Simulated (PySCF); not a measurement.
# HgH: changing the method

Aim: see what other levels and later steps give for HgH.

Method: each script names its method and basis; program: PySCF 2.14.0.

### 1 The starting structure

HgH: 2 atoms, charge 0, spin multiplicity 2.

Bond lengths: Hg1–H2 1.695 Å.

### 2 Base script

Input file input.py:

```python
from pyscf import gto, scf, mp

mol = gto.M(
    atom='Hg 0 0 0; H 0 0 1.695',
    basis='crenbl',
    ecp={'Hg': 'crenbl'},
    charge=0,
    spin=1,
    verbose=4,
)
mf = scf.UHF(mol)
mf.kernel()
mp.MP2(mf).kernel()
mf.dip_moment()
print('orbital energies (hartree):', [e[max(0, n-3):n+3].round(4) for e, n in zip(mf.mo_energy, mol.nelec)])
```

Started as:

```
> OMP_NUM_THREADS=1 python input.py
```

The log of this run is left out.

It gives: E(SCF) = -153.201679 Eh, 11 cycles, E(MP2) − E(SCF) = -0.20487 Eh, ⟨S²⟩ = 0.781, μ = 0.48 D (of the SCF density).

The bond length is a typed value, not an optimised one.

### 3 Population analysis

Variant 1 changes step after the SCF: mp2 → analyze.

input.py: that of step 2 with these lines changed.

```diff
@@ -1,2 +1,2 @@
-from pyscf import gto, scf, mp
+from pyscf import gto, scf
 
@@ -12,3 +12,3 @@
 mf.kernel()
-mp.MP2(mf).kernel()
+mf.mulliken_pop()
 mf.dip_moment()
```

Started as:

```
> OMP_NUM_THREADS=1 python input.py
```

What it wrote:

```text
PySCF version 2.14.0

[INPUT] verbose = 4
[INPUT] num. atoms = 2
[INPUT] num. electrons = 21
[INPUT] charge = 0
[INPUT] spin (= nelec alpha-beta = 2S) = 1
[INPUT] symmetry False subgroup None
[INPUT] Mole.unit = angstrom
[INPUT] Symbol           X                Y                Z      unit          X                Y                Z       unit  Magmom
[INPUT]  1 Hg     0.000000000000   0.000000000000   0.000000000000 AA    0.000000000000   0.000000000000   0.000000000000 Bohr   0.0
[INPUT]  2 H      0.000000000000   0.000000000000   1.695000000000 AA    0.000000000000   0.000000000000   3.203085781138 Bohr   0.0

nuclear repulsion = 6.2439788899115
number of shells = 18
number of NR pGTOs = 44
number of NR cGTOs = 44
basis = crenbl
ecp = {'Hg': 'crenbl'}

******** <class 'pyscf.scf.uhf.UHF'> ********
method = UHF
initial guess = minao
damping factor = 0
level_shift factor = 0
DIIS = <class 'pyscf.scf.diis.CDIIS'>
diis_start_cycle = 1
diis_space = 8
diis_damp = 0
SCF conv_tol = 1e-09
SCF conv_tol_grad = None
SCF max_cycles = 50
direct_scf = True
direct_scf_tol = 1e-13
number electrons alpha = 11  beta = 10
Set gradient conv threshold to 3.16228e-05
init E= -116.39097947109
[... the frontier-level lines of each cycle are left out ...]

cycle= 1 E= -152.688920249852  delta_E= -36.3  |g|=  1.5  |ddm|= 55.7
cycle= 2 E= -152.967109874417  delta_E= -0.278  |g|= 0.954  |ddm|= 18.2
cycle= 3 E= -153.196912582598  delta_E= -0.23  |g|= 0.0874  |ddm|= 6.43
cycle= 4 E= -153.200655744361  delta_E= -0.00374  |g|= 0.016  |ddm|= 1.07
cycle= 5 E= -153.201443349832  delta_E= -0.000788  |g|= 0.00672  |ddm|= 0.409
cycle= 6 E= -153.201628509162  delta_E= -0.000185  |g|= 0.00323  |ddm|= 0.176
cycle= 7 E= -153.201674411536  delta_E= -4.59e-05  |g|= 0.00111  |ddm|= 0.0977
cycle= 8 E= -153.201678664477  delta_E= -4.25e-06  |g|= 0.000412  |ddm|= 0.0342
cycle= 9 E= -153.201679131564  delta_E= -4.67e-07  |g|= 7e-05  |ddm|= 0.0129
cycle= 10 E= -153.201679144368  delta_E= -1.28e-08  |g|= 1.93e-05  |ddm|= 0.00126
cycle= 11 E= -153.201679145105  delta_E= -7.37e-10  |g|= 3.44e-06  |ddm|= 0.000231
Extra cycle  E= -153.201679145123  delta_E= -1.81e-11  |g|= 1.75e-06  |ddm|= 3.7e-05
converged SCF energy = -153.201679145123  <S^2> = 0.78103863  2S+1 = 2.0308014
 ** Mulliken pop       alpha | beta **
pop of  0 Hg 5s       -2.89454 | -2.82739
pop of  0 Hg 6s        3.56802 | 3.48924
pop of  0 Hg 7s        0.33575 | 0.34954
pop of  0 Hg 8s        0.44428 | 0.34986
pop of  0 Hg 9s        0.51364 | 0.23131
pop of  0 Hg 5px      -0.31769 | -0.31723
pop of  0 Hg 5py      -0.31769 | -0.31723
pop of  0 Hg 5pz      -0.33344 | -0.32412
pop of  0 Hg 6px       0.56334 | 0.56206
pop of  0 Hg 6py       0.56334 | 0.56206
pop of  0 Hg 6pz       0.59022 | 0.57422
pop of  0 Hg 7px       0.60780 | 0.60931
pop of  0 Hg 7py       0.60780 | 0.60931
pop of  0 Hg 7pz       0.61408 | 0.61321
pop of  0 Hg 8px       0.14296 | 0.14269
pop of  0 Hg 8py       0.14296 | 0.14269
pop of  0 Hg 8pz       0.14090 | 0.14043
pop of  0 Hg 9px       0.00389 | 0.00387
pop of  0 Hg 9py       0.00389 | 0.00387
pop of  0 Hg 9pz       0.20578 | 0.07547
pop of  0 Hg 5dxy      0.43889 | 0.44128
pop of  0 Hg 5dyz      0.43440 | 0.44175
pop of  0 Hg 5dz^2     0.42528 | 0.41467
pop of  0 Hg 5dxz      0.43440 | 0.44175
pop of  0 Hg 5dx2-y2    0.43889 | 0.44128
pop of  0 Hg 6dxy      0.43342 | 0.43484
pop of  0 Hg 6dyz      0.42989 | 0.43241
pop of  0 Hg 6dz^2     0.42375 | 0.41872
pop of  0 Hg 6dxz      0.42989 | 0.43241
pop of  0 Hg 6dx2-y2    0.43342 | 0.43484
pop of  0 Hg 7dxy      0.12175 | 0.11832
pop of  0 Hg 7dyz      0.12798 | 0.11925
pop of  0 Hg 7dz^2     0.12937 | 0.12717
pop of  0 Hg 7dxz      0.12798 | 0.11925
pop of  0 Hg 7dx2-y2    0.12175 | 0.11832
pop of  0 Hg 8dxy      0.00595 | 0.00556
pop of  0 Hg 8dyz      0.00743 | 0.00589
pop of  0 Hg 8dz^2    -0.01413 | 0.00102
pop of  0 Hg 8dxz      0.00743 | 0.00589
pop of  0 Hg 8dx2-y2    0.00595 | 0.00556
pop of  1 H 1s        0.00368 | 0.00164
pop of  1 H 2s        0.06926 | 0.03065
pop of  1 H 3s        0.34742 | 0.14837
pop of  1 H 4s        0.43068 | 0.18600
In total            11.00000 | 10.00000
 ** Mulliken atomic charges   ( Nelec_alpha | Nelec_beta ) **
charge of  0Hg =      0.21770  (    10.14896      9.63334 )
charge of  1H =     -0.21770  (     0.85104      0.36666 )
Dipole moment(X, Y, Z, Debye):  0.00000,  0.00000, -0.47671
orbital energies (hartree): [array([-0.6333, -0.4676, -0.289 ,  0.1599,  0.1599,  0.1999]), array([-0.6291, -0.6291, -0.403 ,  0.0489,  0.1821,  0.1821])]
```

Run time: 0.65 s. Hardware: 1 thread of Arm Neoverse V2, shared host.

Outcome: E(SCF) = -153.201679 Eh (no change), 11 cycles, ⟨S²⟩ = 0.781, μ = 0.48 D.

### 4 Wb97x (UKS)

Variant 2 changes functional: none (Hartree–Fock) → wb97x; SCF type: UHF → UKS; step after the SCF: mp2 → analyze.

input.py: that of step 2 with these lines changed.

```diff
@@ -1,2 +1,2 @@
-from pyscf import gto, scf, mp
+from pyscf import gto, dft
 
@@ -10,5 +10,5 @@
 )
-mf = scf.UHF(mol)
+mf = dft.UKS(mol, xc='wb97x')
 mf.kernel()
-mp.MP2(mf).kernel()
+mf.mulliken_pop()
 mf.dip_moment()
```

Started as:

```
> OMP_NUM_THREADS=1 python input.py
```

What it wrote:

```text
[... 20 set-up lines left out, the same as in an earlier log ...]
******** <class 'pyscf.dft.uks.UKS'> ********
method = UKS
[... 13 set-up lines left out, the same as in an earlier log ...]
XC library pyscf.dft.libxc version 7.0.0
    S. Lehtola, C. Steigemann, M. J.T. Oliveira, and M. A.L. Marques.,  SoftwareX 7, 1–5 (2018)
XC functionals = wb97x
    J.-D. Chai and M. Head-Gordon.,  J. Chem. Phys. 128, 084106 (2008)
radial grids:
    Treutler-Ahlrichs [JCP 102, 346 (1995); DOI:10.1063/1.469408] (M4) radial grids
[... 1 set-up line left out, the same as in an earlier log ...]
becke partition: Becke, JCP 88, 2547 (1988); DOI:10.1063/1.454033
pruning grids: <function nwchem_prune>
grids dens level: 3
symmetrized grids: False
atomic radii adjust function: <function treutler_atomic_radii_adjust>
small_rho_cutoff = 0
[... 1 set-up line left out, the same as in an earlier log ...]
tot grids = 33552
init E= -117.769574580227
[... the frontier-level lines of each cycle are left out ...]

cycle= 1 E= -153.460285359244  delta_E= -35.7  |g|= 1.65  |ddm|= 52.3
cycle= 2 E= -153.38462357238  delta_E= 0.0757  |g|= 1.67  |ddm|= 20.9
cycle= 3 E= -154.131632012529  delta_E= -0.747  |g|= 0.104  |ddm|= 9.83
cycle= 4 E= -154.136079697028  delta_E= -0.00445  |g|= 0.0103  |ddm|= 1.23
cycle= 5 E= -154.136363265987  delta_E= -0.000284  |g|= 0.00409  |ddm|= 0.246
cycle= 6 E= -154.136433142961  delta_E= -6.99e-05  |g|= 0.00157  |ddm|= 0.14
cycle= 7 E= -154.136444743927  delta_E= -1.16e-05  |g|= 0.000414  |ddm|= 0.0551
cycle= 8 E= -154.136445175638  delta_E= -4.32e-07  |g|= 0.000109  |ddm|= 0.00998
cycle= 9 E= -154.136445204871  delta_E= -2.92e-08  |g|= 3.19e-05  |ddm|= 0.00216
cycle= 10 E= -154.136445207604  delta_E= -2.73e-09  |g|= 6.46e-06  |ddm|= 0.000291
cycle= 11 E= -154.1364452077  delta_E= -9.59e-11  |g|= 1.05e-06  |ddm|= 9.31e-05
Extra cycle  E= -154.136445207702  delta_E= -2.1e-12  |g|= 4.67e-07  |ddm|= 1.56e-05
converged SCF energy = -154.136445207702  <S^2> = 0.75738408  2S+1 = 2.0073705
 ** Mulliken pop       alpha | beta **
pop of  0 Hg 5s       -3.00595 | -2.93327
pop of  0 Hg 6s        3.70846 | 3.62411
pop of  0 Hg 7s        0.30931 | 0.32328
pop of  0 Hg 8s        0.53416 | 0.40531
pop of  0 Hg 9s        0.44124 | 0.22941
pop of  0 Hg 5px      -0.32595 | -0.32564
pop of  0 Hg 5py      -0.32595 | -0.32564
pop of  0 Hg 5pz      -0.34034 | -0.32900
pop of  0 Hg 6px       0.57822 | 0.57738
pop of  0 Hg 6py       0.57822 | 0.57738
pop of  0 Hg 6pz       0.60215 | 0.58301
pop of  0 Hg 7px       0.61188 | 0.61292
pop of  0 Hg 7py       0.61188 | 0.61292
pop of  0 Hg 7pz       0.61659 | 0.61457
pop of  0 Hg 8px       0.13269 | 0.13226
pop of  0 Hg 8py       0.13269 | 0.13226
pop of  0 Hg 8pz       0.13716 | 0.13477
pop of  0 Hg 9px       0.00316 | 0.00323
pop of  0 Hg 9py       0.00316 | 0.00323
pop of  0 Hg 9pz       0.20885 | 0.03879
pop of  0 Hg 5dxy      0.43277 | 0.43299
pop of  0 Hg 5dyz      0.42919 | 0.43202
pop of  0 Hg 5dz^2     0.42300 | 0.40233
pop of  0 Hg 5dxz      0.42919 | 0.43202
pop of  0 Hg 5dx2-y2    0.43277 | 0.43299
pop of  0 Hg 6dxy      0.42860 | 0.42797
pop of  0 Hg 6dyz      0.42652 | 0.42506
pop of  0 Hg 6dz^2     0.42227 | 0.40668
pop of  0 Hg 6dxz      0.42652 | 0.42506
pop of  0 Hg 6dx2-y2    0.42860 | 0.42797
pop of  0 Hg 7dxy      0.13053 | 0.13041
pop of  0 Hg 7dyz      0.13497 | 0.13323
pop of  0 Hg 7dz^2     0.13341 | 0.13832
pop of  0 Hg 7dxz      0.13497 | 0.13323
pop of  0 Hg 7dx2-y2    0.13053 | 0.13041
pop of  0 Hg 8dxy      0.00810 | 0.00863
pop of  0 Hg 8dyz      0.00931 | 0.00956
pop of  0 Hg 8dz^2    -0.01240 | 0.00527
pop of  0 Hg 8dxz      0.00931 | 0.00956
pop of  0 Hg 8dx2-y2    0.00810 | 0.00863
pop of  1 H 1s        0.00379 | 0.00177
pop of  1 H 2s        0.07381 | 0.03299
pop of  1 H 3s        0.33050 | 0.15154
pop of  1 H 4s        0.41399 | 0.17012
In total            11.00000 | 10.00000
 ** Mulliken atomic charges   ( Nelec_alpha | Nelec_beta ) **
charge of  0Hg =      0.17852  (    10.17791      9.64357 )
charge of  1H =     -0.17852  (     0.82209      0.35643 )
Dipole moment(X, Y, Z, Debye):  0.00000, -0.00000, -0.35558
orbital energies (hartree): [array([-0.5515, -0.446 , -0.2744,  0.1146,  0.1146,  0.188 ]), array([-0.5496, -0.5496, -0.4161, -0.0288,  0.118 ,  0.118 ])]
```

It took 2.1 s on 1 thread of Arm Neoverse V2, shared host.

Result: E(SCF) = -154.136445 Eh, 11 cycles, ⟨S²⟩ = 0.757, μ = 0.36 D.

### 5 Tpss (UKS)

Variant 3 changes functional: none (Hartree–Fock) → tpss; SCF type: UHF → UKS; step after the SCF: mp2 → analyze.

input.py: that of step 2 with these lines changed.

```diff
@@ -1,2 +1,2 @@
-from pyscf import gto, scf, mp
+from pyscf import gto, dft
 
@@ -10,5 +10,5 @@
 )
-mf = scf.UHF(mol)
+mf = dft.UKS(mol, xc='tpss')
 mf.kernel()
-mp.MP2(mf).kernel()
+mf.mulliken_pop()
 mf.dip_moment()
```

Started as:

```
> OMP_NUM_THREADS=1 python input.py
```

What it wrote:

```text
[... 37 set-up lines left out, the same as in an earlier log ...]
XC functionals = tpss
    J. Tao, J. P. Perdew, V. N. Staroverov, and G. E. Scuseria.,  Phys. Rev. Lett. 91, 146401 (2003)
    J. P. Perdew, J. Tao, V. N. Staroverov, and G. E. Scuseria.,  J. Chem. Phys. 120, 6898 (2004)
    J. Tao, J. P. Perdew, V. N. Staroverov, and G. E. Scuseria.,  Phys. Rev. Lett. 91, 146401 (2003)
    J. P. Perdew, J. Tao, V. N. Staroverov, and G. E. Scuseria.,  J. Chem. Phys. 120, 6898 (2004)
[... 11 set-up lines left out, the same as in an earlier log ...]
init E= -117.962105390938
[... the frontier-level lines of each cycle are left out ...]

cycle= 1 E= -152.918167480934  delta_E=  -35  |g|= 2.06  |ddm|= 44.5
cycle= 2 E= -145.980524379007  delta_E= 6.94  |g|= 4.54  |ddm|= 35.5
cycle= 3 E= -154.05112208021  delta_E= -8.07  |g|= 0.236  |ddm|= 18.2
cycle= 4 E= -154.083063888757  delta_E= -0.0319  |g|= 0.107  |ddm|= 3.87
cycle= 5 E= -154.088536981159  delta_E= -0.00547  |g|= 0.028  |ddm|= 1.03
cycle= 6 E= -154.089309123934  delta_E= -0.000772  |g|= 0.0053  |ddm|= 0.288
cycle= 7 E= -154.089325583164  delta_E= -1.65e-05  |g|= 0.000728  |ddm|= 0.0329
cycle= 8 E= -154.089326089857  delta_E= -5.07e-07  |g|= 0.000109  |ddm|= 0.00471
cycle= 9 E= -154.089326112774  delta_E= -2.29e-08  |g|= 1.76e-05  |ddm|= 0.002
cycle= 10 E= -154.089326113302  delta_E= -5.28e-10  |g|= 1.19e-06  |ddm|= 0.000213
Extra cycle  E= -154.089326113304  delta_E= -1.68e-12  |g|= 4.87e-07  |ddm|= 1.7e-05
converged SCF energy = -154.089326113304  <S^2> = 0.75672119  2S+1 = 2.0067099
 ** Mulliken pop       alpha | beta **
pop of  0 Hg 5s       -3.02449 | -2.96515
pop of  0 Hg 6s        3.73097 | 3.66222
pop of  0 Hg 7s        0.30441 | 0.31783
pop of  0 Hg 8s        0.57237 | 0.46276
pop of  0 Hg 9s        0.41465 | 0.23255
pop of  0 Hg 5px      -0.32809 | -0.32769
pop of  0 Hg 5py      -0.32809 | -0.32769
pop of  0 Hg 5pz      -0.34068 | -0.33007
pop of  0 Hg 6px       0.58289 | 0.58186
pop of  0 Hg 6py       0.58289 | 0.58186
pop of  0 Hg 6pz       0.60353 | 0.58574
pop of  0 Hg 7px       0.61061 | 0.61155
pop of  0 Hg 7py       0.61061 | 0.61155
pop of  0 Hg 7pz       0.61504 | 0.61292
pop of  0 Hg 8px       0.13349 | 0.13333
pop of  0 Hg 8py       0.13349 | 0.13333
pop of  0 Hg 8pz       0.13887 | 0.13440
pop of  0 Hg 9px       0.00110 | 0.00124
pop of  0 Hg 9py       0.00110 | 0.00124
pop of  0 Hg 9pz       0.17494 | 0.03411
pop of  0 Hg 5dxy      0.42538 | 0.42650
pop of  0 Hg 5dyz      0.42246 | 0.42687
pop of  0 Hg 5dz^2     0.41828 | 0.39465
pop of  0 Hg 5dxz      0.42246 | 0.42687
pop of  0 Hg 5dx2-y2    0.42538 | 0.42650
pop of  0 Hg 6dxy      0.42805 | 0.43020
pop of  0 Hg 6dyz      0.42399 | 0.42731
pop of  0 Hg 6dz^2     0.41895 | 0.40736
pop of  0 Hg 6dxz      0.42399 | 0.42731
pop of  0 Hg 6dx2-y2    0.42805 | 0.43020
pop of  0 Hg 7dxy      0.13760 | 0.13441
pop of  0 Hg 7dyz      0.14352 | 0.13609
pop of  0 Hg 7dz^2     0.13782 | 0.13806
pop of  0 Hg 7dxz      0.14352 | 0.13609
pop of  0 Hg 7dx2-y2    0.13760 | 0.13441
pop of  0 Hg 8dxy      0.00897 | 0.00889
pop of  0 Hg 8dyz      0.01003 | 0.00943
pop of  0 Hg 8dz^2    -0.01442 | 0.00691
pop of  0 Hg 8dxz      0.01003 | 0.00943
pop of  0 Hg 8dx2-y2    0.00897 | 0.00889
pop of  1 H 1s        0.00389 | 0.00160
pop of  1 H 2s        0.07331 | 0.03039
pop of  1 H 3s        0.35971 | 0.15328
pop of  1 H 4s        0.41285 | 0.12045
In total            11.00000 | 10.00000
 ** Mulliken atomic charges   ( Nelec_alpha | Nelec_beta ) **
charge of  0Hg =      0.15549  (    10.15024      9.69427 )
charge of  1H =     -0.15549  (     0.84976      0.30573 )
Dipole moment(X, Y, Z, Debye):  0.00000, -0.00000, -0.19586
orbital energies (hartree): [array([-0.3922, -0.3173, -0.1727,  0.0113,  0.0113,  0.0906]), array([-0.3898, -0.3898, -0.2968, -0.1129,  0.0223,  0.0223])]
```

Run time: 3.4 s. Hardware: 1 thread of Arm Neoverse V2, shared host.

Result: E(SCF) = -154.089326 Eh, 10 cycles, ⟨S²⟩ = 0.757, μ = 0.20 D.

### 6 Side by side

```tsv
run	E(SCF) (hartree)	from base (eV)	cycles	gap, α spin (eV)	SCF dipole (D)	after the SCF
base	-153.201679	0	11	12.22	0.48	MP2 correlation -5.575 eV
population analysis	-153.201679	0.0000	11	12.22	0.48	n/a
wb97x (UKS)	-154.136445	not comparable	11	10.59	0.36	n/a
tpss (UKS)	-154.089326	not comparable	10	5.01	0.20	n/a
```

Wall time on 1 thread of Arm Neoverse V2, shared host, start-up included: base 0.88 s; population analysis 0.65 s; wb97x (UKS) 2.1 s; tpss (UKS) 3.4 s.

A lower total energy from another functional means nothing by itself. The dearest run is “tpss (UKS)”, at 3.4 s against 0.88 s.
